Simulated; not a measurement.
# Pb: stiffness from strained cells, part 3 of 4

Aim: the elastic tensor from the stress of slightly strained cells, and the moduli that follow. Runs: cell and atoms relaxed (PAW); reference run (PAW); cell relaxed at 2 GPa (PAW); at 2 GPa (PAW).

DFT r²SCAN.

### 4 Cell relaxed at 2 GPa, PAW

Contents of input.yaml:

```yaml
crystal:
  lattice:
    - [0.0, 2.49758729771, 2.49758729771]
    - [2.49758729771, 0.0, 2.49758729771]
    - [2.49758729771, 2.49758729771, 0.0]
  atoms:
    - { symbol: Pb, position: [0.0, 0.0, 0.0] }
kpoints:
  mp_grid: { grid: [20, 20, 20] }
scf:
  occupations: { method: fermi_dirac, width: 0.1 }
hamiltonian:
  xc: r2scan
  pseudopotentials: { kind: paw }
relax:
  f_tol: 0.002
  max_steps: 80
  cell: { p_target: 2 }
output:
  forces: true
  stress: true
```

Launch:

```console
> dft run input.yaml --threads 1 --pin off --max-ram 2560MiB --backend cpu --events-out ev --progress --plain --runs-dir out
```

Log:

```text
Engine: dft
Pseudopotentials: kind: paw
Pseudopotential: Pb, paw, valence charge 14, recommended cutoff 500 eV (meta_gga), Pb.paw
Functional definition: r2SCAN
  parameter k0 = 0.174
  parameter k1 = 0.065
  parameter a1 = 4.9479
  exchange = r2scan_x(k0 = k0, k1 = k1, a1 = a1)
  correlation = r2scan_c
Crystal: 1 atoms, lattice volume = 31.160 Å³
Basis set: ecut = 500 eV, 749 PW (Γ), exchange–correlation on 108×108×108 points (64 copies of the dense FFT grid, shifted against one another)
Bands: 11, of which v1, the nominal top of the filled ones, is band 7 counted from 1 (6 counted from 0)
Symmetry: 48 space group operations
Space group: Fm-3m (ITA 225), of the structure as read, at distance tolerance 3.1e-5 Å
k-points: 256 of 8000
Non-local potential: Pb, projectors of the file, l = 0: 2, l = 1: 2, l = 2: 2, l = 3: 2
PAW form: soft (Blöchl's): semilocal exchange-correlation on the pseudo side does not see the compensation charge
PAW frozen core: Pb, regenerated for the run's functional (the file was generated under x = pbe(κ = 0.804, μ = 0.2195149727645171), c = pbe(β = 0.06672455060314922))
PAW one-centre angular grid: Pb, 590 points (default); XC on 160 Gauss nodes
Initial density: superposition of atomic densities (neutral atoms: chi_scale 0, normalization atom), corrected by the library's trained network
Initial wavefunctions: pseudopotential atomic-orbital guess
Functional: x = r2scan, c = r2scan; τ floored in thin density (d = 2e-4 eV/Å³)
SCF iter   1: F=—  HF=-11920.866046 eV  |F-HF|=—  |Δ(HF+E_count)|=         —  Δρ=6.52e-3  dr2=9.36e-3  dr2_τ=5.58e-4  ethr=1.77e-3  ⟨swp⟩=5.8  Hψ=19159  notcnv=0
preconditioner: auto → none  [metal: Δε(μ)=0.011 eV  Ē_g=20.843 eV  σ=0.100 eV  W_gap=0.03  n_scr=8 (ndim 8)  ℏωp=24.9 eV  f_vac=0.000  D(μ)=0.49/eV (n_scr^D=0)  sad-step TF]
SCF iter   2: F=—  HF=-11920.865310 eV  |F-HF|=—  |Δ(HF+E_count)|=   7.36e-4  Δρ=2.99e-3  dr2=2.17e-3  dr2_τ=5.56e-5  ethr=6.68e-5  ⟨swp⟩=2.9  Hψ=7105  notcnv=0  defer=15
SCF iter   3: F=—  HF=-11920.864997 eV  |F-HF|=—  |Δ(HF+E_count)|=   3.12e-4  Δρ=3.05e-4  dr2=3.23e-5  dr2_τ=1.94e-6  ethr=1.55e-5  ⟨swp⟩=2.1  Hψ=4501  notcnv=0  defer=15
SCF iter   4: F=—  HF=-11920.865060 eV  |F-HF|=—  |Δ(HF+E_count)|=   6.22e-5  Δρ=1.13e-4  dr2=3.51e-6  dr2_τ=1.70e-7  ethr=2.31e-7  ⟨swp⟩=3.0  Hψ=4696  notcnv=0  defer=15
SCF iter   5: F=—  HF=-11920.865062 eV  |F-HF|=—  |Δ(HF+E_count)|=   2.49e-6  Δρ=2.81e-5  dr2=1.63e-7  dr2_τ=6.68e-9  ethr=2.50e-8  ⟨swp⟩=2.1  Hψ=4461  notcnv=0  defer=15
SCF iter   6: F=-11920.865062 eV  HF=-11920.865062 eV  |F-HF|=5.71e-10  |Δ(HF+E_count)|=   8.51e-8  Δρ=3.15e-6  dr2=3.20e-9  dr2_τ=1.12e-10  ethr=7.14e-10  ⟨swp⟩=4.2  Hψ=8540  notcnv=0
SCF 1 converged in 6 iterations: F = -11920.865062 eV  dr2 = 3.20e-9
relax step   1: F+E_penalty+E_count = -11920.86506229 eV  Δ(F+E_penalty+E_count) = +0.000e0 eV  max|allowed force component| = 0.000e0 eV/Å  Δτ_max = 0.0000 Å  P = -0.003 GPa  Ω = 31.160 Å³  (6 SCF iters, dr2 threshold 1.00e-7 eV, accepted)
Crystal: 1 atoms, lattice volume = 29.747 Å³
Initial density: handed on by an earlier stage of this run
Initial wavefunctions: those handed on with the density
iter 1 solved again at ethr=2.83e-7 eV; its pass at ethr=3.10e-3 eV (dr2=3.96e-5 eV) is discarded
SCF iter   1: F=—  HF=-11920.816423 eV  |F-HF|=—  |Δ(HF+E_count)|=         —  Δρ=3.91e-4  dr2=4.31e-5  dr2_τ=1.14e-2  ethr=2.83e-7  ⟨swp⟩=2.3  Hψ=28036  notcnv=0
preconditioner: auto → none  [metal: Δε(μ)=0.022 eV  Ē_g=21.009 eV  σ=0.100 eV  W_gap=0.06  n_scr=8 (ndim 8)  ℏωp=25.5 eV  f_vac=0.000  D(μ)=0.46/eV (n_scr^D=0)]
SCF iter   2: F=—  HF=-11920.855471 eV  |F-HF|=—  |Δ(HF+E_count)|=   3.90e-2  Δρ=2.35e-4  dr2=1.19e-5  dr2_τ=4.90e-7  ethr=2.83e-7  ⟨swp⟩=3.1  Hψ=6257  notcnv=0
SCF iter   3: F=—  HF=-11920.855498 eV  |F-HF|=—  |Δ(HF+E_count)|=   2.69e-5  Δρ=3.76e-5  dr2=4.16e-7  dr2_τ=3.03e-7  ethr=8.49e-8  ⟨swp⟩=2.9  Hψ=4695  notcnv=0
SCF iter   4: F=-11920.855501 eV  HF=-11920.855500 eV  |F-HF|=2.33e-7  |Δ(HF+E_count)|=   2.41e-6  Δρ=8.35e-6  dr2=1.20e-8  dr2_τ=8.89e-9  ethr=7.14e-10  ⟨swp⟩=4.9  Hψ=9620  notcnv=0
SCF 2 converged in 4 iterations: F = -11920.855501 eV  dr2 = 1.20e-8
relax step   2: F+E_penalty+E_count = -11920.85550068 eV  Δ(F+E_penalty+E_count) = +9.562e-3 eV  max|allowed force component| = 0.000e0 eV/Å  Δτ_max = 0.0000 Å  P = +2.279 GPa  Ω = 29.747 Å³  energy of the carried Pulay correction = +4.140e-5 eV  (4 SCF iters, dr2 threshold 1.00e-7 eV, accepted)
Crystal: 1 atoms, lattice volume = 29.912 Å³
iter 1 solved again at ethr=1.80e-8 eV; its pass at ethr=3.10e-3 eV (dr2=2.53e-6 eV) is discarded
SCF iter   1: F=—  HF=-11920.857050 eV  |F-HF|=—  |Δ(HF+E_count)|=         —  Δρ=6.59e-5  dr2=1.40e-6  dr2_τ=1.69e-4  ethr=1.80e-8  ⟨swp⟩=3.6  Hψ=26324  notcnv=0
preconditioner: auto → none  [metal: Δε(μ)=0.030 eV  Ē_g=20.927 eV  σ=0.100 eV  W_gap=0.08  n_scr=8 (ndim 8)  ℏωp=25.4 eV  f_vac=0.000  D(μ)=0.47/eV (n_scr^D=0)]
SCF iter   2: F=—  HF=-11920.857702 eV  |F-HF|=—  |Δ(HF+E_count)|=   6.53e-4  Δρ=3.38e-5  dr2=2.44e-7  dr2_τ=9.18e-9  ethr=1.00e-8  ⟨swp⟩=2.8  Hψ=4900  notcnv=0
SCF iter   3: F=-11920.857702 eV  HF=-11920.857702 eV  |F-HF|=8.88e-8  |Δ(HF+E_count)|=   2.31e-7  Δρ=1.32e-5  dr2=3.29e-8  dr2_τ=1.52e-9  ethr=7.14e-10  ⟨swp⟩=4.2  Hψ=8634  notcnv=0
SCF 3 converged in 3 iterations: F = -11920.857702 eV  dr2 = 3.29e-8
relax step   3: F+E_penalty+E_count = -11920.85770241 eV  Δ(F+E_penalty+E_count) = -2.202e-3 eV  max|allowed force component| = 0.000e0 eV/Å  Δτ_max = 0.0000 Å  P = +1.979 GPa  Ω = 29.912 Å³  energy of the carried Pulay correction = +3.643e-5 eV  (3 SCF iters, dr2 threshold 1.00e-7 eV, accepted)
Initial wavefunctions: pseudopotential atomic-orbital guess (no wavefunctions were taken with the density)
iter 1 solved again at ethr=1.07e-8 eV; its pass at ethr=3.10e-3 eV (dr2=1.50e-6 eV) is discarded
SCF iter   1: F=—  HF=-11920.857672 eV  |F-HF|=—  |Δ(HF+E_count)|=         —  Δρ=1.69e-5  dr2=3.20e-8  dr2_τ=5.87e-8  ethr=1.07e-8  ⟨swp⟩=3.4  Hψ=27938  notcnv=0
preconditioner: auto → none  [metal: Δε(μ)=0.029 eV  Ē_g=20.932 eV  σ=0.100 eV  W_gap=0.07  n_scr=8 (ndim 8)  ℏωp=25.4 eV  f_vac=0.000  D(μ)=0.47/eV (n_scr^D=0)]
SCF iter   2: F=—  HF=-11920.857672 eV  |F-HF|=—  |Δ(HF+E_count)|=   1.54e-7  Δρ=8.82e-6  dr2=9.31e-9  dr2_τ=1.52e-9  ethr=2.29e-10  ⟨swp⟩=3.0  Hψ=4681  notcnv=0
SCF iter   3: F=—  HF=-11920.857672 eV  |F-HF|=—  |Δ(HF+E_count)|=   4.31e-8  Δρ=4.79e-7  dr2=3.95e-11  dr2_τ=1.06e-11  ethr=6.65e-11  ⟨swp⟩=2.0  Hψ=4652  notcnv=0
SCF iter   4: F=-11920.857672 eV  HF=-11920.857672 eV  |F-HF|=1.82e-12  |Δ(HF+E_count)|=  3.58e-10  Δρ=1.24e-7  dr2=3.28e-12  dr2_τ=2.72e-13  ethr=1.00e-12  ⟨swp⟩=6.1  Hψ=11569  notcnv=0
SCF 4 converged in 4 iterations: F = -11920.857672 eV  dr2 = 3.28e-12
relax step   4: F+E_penalty+E_count = -11920.85767227 eV  Δ(F+E_penalty+E_count) = +3.014e-5 eV  max|allowed force component| = 0.000e0 eV/Å  Δτ_max = 0.0000 Å  P = +1.979 GPa  Ω = 29.912 Å³  stress off target by 2.10e-2 GPa  SCF on the basis re-selected at this cell (its energy is not comparable with the rows above)  (4 SCF iters)
basis re-selected at this cell: Δ(F+E_penalty+E_count) = +3.014e-5 eV, ΔP = -0.000 GPa vs the last step (what re-selecting the basis moved, of the pressure what is left beyond the Pulay correction that the steps carried, after the strain that the cell walked since its last selection, with what the two solves' SCF thresholds leave and, on support functions, any second-order correction that the steps lacked; it is no measure of the basis error at this ecutwfc). This SCF's stress stands 2.10e-2 GPa from its target on what of the cell is left free (relax.cell.stress_tol is 5.00e-2 GPa) and its largest allowed force component is 0.00e0 eV/Å (relax.f_tol is 2.00e-3 eV/Å): within both
SCF converged after 4 iterations
Free energy (F): -11920.857672 eV
Harris-Foulkes:  -11920.857672 eV  (|F-HF|=1.82e-12)
Internal energy: -11920.842160 eV  (E = F + TS)
E sigma→0 (E₀):  -11920.849916 eV
Entropy (-TS):   -0.015512 eV (-15.512 meV/atom)
Fermi energy:    11.165101 eV
--- Per-component energies (eV) ---
  E_band       = -42.693881
  E_kinetic    = 288.880902
  E_local      = -1008.227745  (includes V_loc(G=0)·N_el)
  E_nonlocal   = 350.341537
  E_hartree    = 402.269986
  E_xc         = -208.205039
  E_vxc        = -145.276879  (∫ρ·V_xc dr)
  E_paw        = -10433.861401  (= ΣΔE_a)
  E_vpaw       = -343.700192  (= ΣTr[D̂ρ^β])
  E_aug_tail   = 0.000020  (compensation charges beyond the density's cutoff)
  E_vtau       = 10.748566  (kinetic-family band-sum trace: ∫τ·v_τ [+ j·A + Jᵃ·Aᵃ] dr)
  E_ewald      = -1313.005921
  E_core_change = 0.965502  (= ΣΔE_core)
  E_smearing   = -0.015512  (= −TS)
  E_closure    = 0.000000  (closes the sum)
  Σ components = -11920.857672   (vs F -11920.857672, Δ=0.00e0)
--- Forces (eV/Å), atoms counted from 1 ---
  atom   1  Pb    -0.00000000     0.00000000     0.00000000
  max |Σ_I F_I| component: 7.40e-32 eV/Å
--- Stress (GPa, compression-positive) ---
        1.979021       0.000000       0.000000
        0.000000       1.979021      -0.000000
        0.000000       0.000000       1.979021
  P = ⅓ Tr σ = 1.9790 GPa (19.790 kbar)
--- Relaxed structure (3 steps of the walk, 3 accepted, 1 SCFs on fresh bases) ---
  F+E_penalty+E_count = -11920.85767227 eV   max|allowed force component| = 0.000e0 eV/Å   (the final SCF, on the basis selected at the relaxed cell)
  cell:  # Å, volume = 29.9125 Å³
    - [-7.643058049343384e-35, 2.4638114579020085, 2.4638114579020085]
    - [2.4638114579020085, -1.96934853984419e-35, 2.4638114579020085]
    - [2.4638114579020085, 2.4638114579020085, -9.612406589187573e-35]
  atoms:
    - { symbol: Pb, position: [0.0, 0.0, 0.0] }
```

Wall time 20 s (1 thread of Intel Xeon 6975P-C (Granite Rapids), shared host); peak memory 0.5 GiB.

Relaxation path:

```csv
step,energy from step 1 (eV/cell),largest force component (eV/Å),pressure (GPa),volume (Å³)
1,0.0000,0.0000,0.00,31.16
2,0.0096,0.0000,2.28,29.75
3,0.0074,0.0000,1.98,29.91
4,0.0074,0.0000,1.98,29.91
```

Step 1 is the start. Step 4 repeats the geometry before on a plane-wave basis chosen anew for that cell, so the energy can jump there without any move; the table keeps such jumps.

| input's cell | before | after | change |
| --- | --- | --- | --- |
| a (Å) | 3.532 | 3.484 | -1.4 % |
| b (Å) | 3.532 | 3.484 | -1.4 % |
| c (Å) | 3.532 | 3.484 | -1.4 % |
| volume (Å³/atom) | 31.16 | 29.91 | -4.0 % |

(Continued in part 4 of 4.)
